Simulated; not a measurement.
# C₂H₁₀B₂O₂: one molecule under many settings, part 2 of 2

Gaussian basis; the settings change from run to run. The steps go on from the part before.

## Step 9: r2SCAN50/aug-cc-pVTZ

Options: charge +1, multiplicity 2, atoms shaken by 0.03 Å.

Input file in.yaml:

```yaml
crystal:
  periodic: [false, false, false]
  atoms:
    - {symbol: C, position_ang: [-1.728664, -1.304504, -0.765009]}
    - {symbol: O, position_ang: [-0.697953, -0.287592, -0.932037]}
    - {symbol: B, position_ang: [0.813510, -0.537949, -0.654064]}
    - {symbol: O, position_ang: [0.836822, 0.837006, -0.053466]}
    - {symbol: C, position_ang: [1.613681, 1.095382, 1.153233]}
    - {symbol: B, position_ang: [-0.682779, 0.957996, 0.025469]}
    - {symbol: H, position_ang: [-1.479658, -2.062882, -1.493974]}
    - {symbol: H, position_ang: [-1.586126, -1.708491, 0.234240]}
    - {symbol: H, position_ang: [-2.688490, -0.913785, -0.925374]}
    - {symbol: H, position_ang: [0.941448, -1.382201, 0.171399]}
    - {symbol: H, position_ang: [1.474717, -0.632723, -1.657049]}
    - {symbol: H, position_ang: [1.326415, 0.376442, 1.894285]}
    - {symbol: H, position_ang: [1.437158, 2.081482, 1.487858]}
    - {symbol: H, position_ang: [2.690431, 0.908167, 0.973705]}
    - {symbol: H, position_ang: [-1.099734, 0.586573, 1.097955]}
    - {symbol: H, position_ang: [-1.150858, 1.904281, -0.399846]}
basis:
  gaussian: {orbitals: aug-cc-pVTZ}
total_charge: 1
magnetization: {spin_polarized: true, initial_magnetization: 1}
hamiltonian: {xc: {name: r2SCAN50}}
output: {forces: true}
```

Run with:

```sh
$ dft run in.yaml --threads 4 --pin off --events-out ev --progress --plain --max-ram 11315MiB
```

The log of the run (excerpt; [...] marks lines left out):

```text
Functional definition: r2SCAN50
  name "r2SCAN50"
  cite "Bursch, Neugebauer, Ehlert & Grimme, J. Chem. Phys. 156, 134105 (2022) doi:10.1063/5.0086040"
  cite "Furness, Kaplan, Ning, Perdew & Sun, J. Phys. Chem. Lett. 11, 8208 (2020) doi:10.1021/acs.jpclett.0c02405"
  cite "Furness, Kaplan, Ning, Perdew & Sun, J. Phys. Chem. Lett. 11, 9248 (2020) doi:10.1021/acs.jpclett.0c03077"
  parent r2scan
[...]
2082 factors; their error is unknown
[...]
mean field -7671.85128396 eV, -281.9353345181 hartree, gradient 2.6e-5 eV, S^2 0.761875; 2 other end points of the search recorded, 0 dependent functions left out
[...]
reference -7671.85129501 eV, -281.9353349242 hartree; 24, 23 occupied and 482, 483 virtual orbitals, 2082 factors
Total energy: -7671.85129501 eV, -281.9353349242 hartree
Atom 0 at    -1.728664    -1.304504    -0.765009 Å, force     1.925717    -1.044762    -0.275207 eV/Å
[...]
Atom 6 at    -1.479658    -2.062882    -1.493974 Å, force    -0.295940    -0.028530     0.037964 eV/Å
Atom 7 at    -1.586126    -1.708491     0.234240 Å, force    -0.331885     0.108477    -0.254443 eV/Å
Atom 8 at    -2.688490    -0.913785    -0.925374 Å, force    -0.853734     0.733768    -0.153443 eV/Å
Atom 9 at     0.941448    -1.382201     0.171399 Å, force     0.266555    -0.633461     0.112232 eV/Å
Atom 10 at     1.474717    -0.632723    -1.657049 Å, force     0.181333    -0.340571    -0.070330 eV/Å
Atom 11 at     1.326415     0.376442     1.894285 Å, force    -0.375473    -0.078235     0.242551 eV/Å
Atom 12 at     1.437158     2.081482     1.487858 Å, force    -0.174717     0.784562    -0.007092 eV/Å
Atom 13 at     2.690431     0.908167     0.973705 Å, force    -0.971079     0.444541    -0.349188 eV/Å
Atom 14 at    -1.099734     0.586573     1.097955 Å, force    -0.098300     0.086142     0.127104 eV/Å
Atom 15 at    -1.150858     1.904281    -0.399846 Å, force    -0.700468     1.338943    -0.424764 eV/Å
Dipole moment:    -0.037752    -0.228263     0.254273 e Å
```

Run time: 61 s. Hardware: 4 threads of Intel Xeon Platinum 8488C, shared host; peak memory 4.4 GiB.

Largest force 3.575 eV/Å, ⟨S²⟩ 0.762.

## Step 10: wPBEh/def2-TZVPD

Options: multiplicity 3.

Input file in.yaml:

```yaml
crystal:
  periodic: [false, false, false]
  atoms:
    - {symbol: C, position_ang: [-1.676031, -1.294033, -0.772883]}
    - {symbol: O, position_ang: [-0.723610, -0.260000, -0.945032]}
    - {symbol: B, position_ang: [0.768124, -0.530223, -0.671398]}
    - {symbol: O, position_ang: [0.853886, 0.867020, -0.028326]}
    - {symbol: C, position_ang: [1.623388, 1.063171, 1.144429]}
    - {symbol: B, position_ang: [-0.684085, 0.925471, 0.037967]}
    - {symbol: H, position_ang: [-1.480746, -2.068401, -1.514655]}
    - {symbol: H, position_ang: [-1.604640, -1.713393, 0.233918]}
    - {symbol: H, position_ang: [-2.669868, -0.876437, -0.933844]}
    - {symbol: H, position_ang: [0.905062, -1.398631, 0.160584]}
    - {symbol: H, position_ang: [1.420148, -0.625646, -1.676123]}
    - {symbol: H, position_ang: [1.308735, 0.367786, 1.926760]}
    - {symbol: H, position_ang: [1.483304, 2.090758, 1.479762]}
    - {symbol: H, position_ang: [2.672535, 0.898982, 0.898784]}
    - {symbol: H, position_ang: [-1.082963, 0.594184, 1.131687]}
    - {symbol: H, position_ang: [-1.136137, 1.936790, -0.427430]}
basis:
  gaussian: {orbitals: def2-TZVPD}
magnetization: {spin_polarized: true, initial_magnetization: 2}
hamiltonian: {xc: {name: wPBEh}}
output: {forces: true}
```

Launched as before.

The log of the run (excerpt; [...] marks lines left out):

```text
Functional definition: wPBEh
  name "wPBEh"
  cite "Heyd, Scuseria & Ernzerhof, J. Chem. Phys. 118, 8207 (2003) doi:10.1063/1.1564060"
  cite "Krukau, Vydrov, Izmaylov & Scuseria, J. Chem. Phys. 125, 224106 (2006) doi:10.1063/1.2404663"
  cite "Heyd & Scuseria, J. Chem. Phys. 120, 7274 (2004) doi:10.1063/1.1668634"
  cite "Ernzerhof & Perdew, J. Chem. Phys. 109, 3313 (1998) doi:10.1063/1.476928"
  cite "Perdew, Burke & Ernzerhof, Phys. Rev. Lett. 77, 3865 (1996) doi:10.1103/PhysRevLett.77.3865"
  parent pbe
[...]
1556 factors; their error is unknown
239 factors; integrals over basis functions are off by at most 2.8e-7 eV
[...]
mean field -7673.08264514 eV, -281.9805862067 hartree, gradient 1.9e-5 eV, S^2 2.003586; 10 other end points of the search recorded, 0 dependent functions left out
[...]
Atom 6 at    -1.480746    -2.068401    -1.514655 Å, force     0.182460    -0.005398    -0.036192 eV/Å
Atom 7 at    -1.604640    -1.713393     0.233918 Å, force     0.021792     0.083238    -0.126250 eV/Å
Atom 8 at    -2.669868    -0.876437    -0.933844 Å, force    -0.000803     0.178298     0.053304 eV/Å
Atom 9 at     0.905062    -1.398631     0.160584 Å, force     0.265908    -0.306414    -0.080853 eV/Å
Atom 10 at     1.420148    -0.625646    -1.676123 Å, force     0.370431    -0.355390    -0.200481 eV/Å
Atom 11 at     1.308735     0.367786     1.926760 Å, force     0.013184     0.077205    -0.131191 eV/Å
Atom 12 at     1.483304     2.090758     1.479762 Å, force    -0.171334     0.056477    -0.045747 eV/Å
Atom 13 at     2.672535     0.898982     0.898784 Å, force     0.011926    -0.127182    -0.135283 eV/Å
Atom 14 at    -1.082963     0.594184     1.131687 Å, force    -0.280206     0.240952     0.185938 eV/Å
Atom 15 at    -1.136137     1.936790    -0.427430 Å, force    -0.364764     0.381530     0.158582 eV/Å
Dipole moment:    -0.045240    -0.207269     0.332664 e Å
```

It took 29 s on 4 threads of Intel Xeon Platinum 8488C, shared host; peak memory 1.8 GiB.

Largest force 1.810 eV/Å, dipole 1.90 D, ⟨S²⟩ 2.004.

## Step 11: The runs in one table

```
                level  charge  multiplicity              geometry  functions  energy (eV)    time
    PBEsol/def2-TZVPD       0             1               relaxed        318    -7647.381   5.5 s
        B2PLYP/STO-3G       0             1                shaken         40    -7550.485  0.65 s
      HSE06/6-31++G**       0             1               relaxed        174    -7675.967   1.7 s
rPW86-PBE/aug-cc-pVTZ       0             1  shaken, point charge        506    -7687.676    70 s
   PBEsol/def2-mTZVPP       0             1               relaxed        174    -7647.027   1.5 s
            B97/6-31G       1             2                shaken         74    -7670.625   3.6 s
     B3LYP/def2-TZVPP       0             1                shaken        326    -7687.770   2.7 s
 r2SCAN50/aug-cc-pVTZ       1             2                shaken        506    -7671.851    61 s
     wPBEh/def2-TZVPD       0             3               relaxed        318    -7673.083    29 s
```

## Step 12: Summary of results

The summary covers parts 1 to 2.

```
                                         quantity                        value
                                             runs                            9
                                         quickest        B2PLYP/STO-3G, 0.65 s
                                          slowest  rPW86-PBE/aug-cc-pVTZ, 70 s
spread of total energies, same state and geometry                      28.9 eV
                  dipole, same state and geometry               1.26 to 1.35 D
```

rPW86-PBE/aug-cc-pVTZ took 107 times as long as B2PLYP/STO-3G. The jobs differ in tasks and options as well as level. The totals spread over 29 eV; they can't be compared across methods or bases. At the PBE0-D4/def2-TZVP geometry and in the same state, the sound runs without point charges leave forces up to 0.42 eV/Å (PBEsol/def2-mTZVPP).
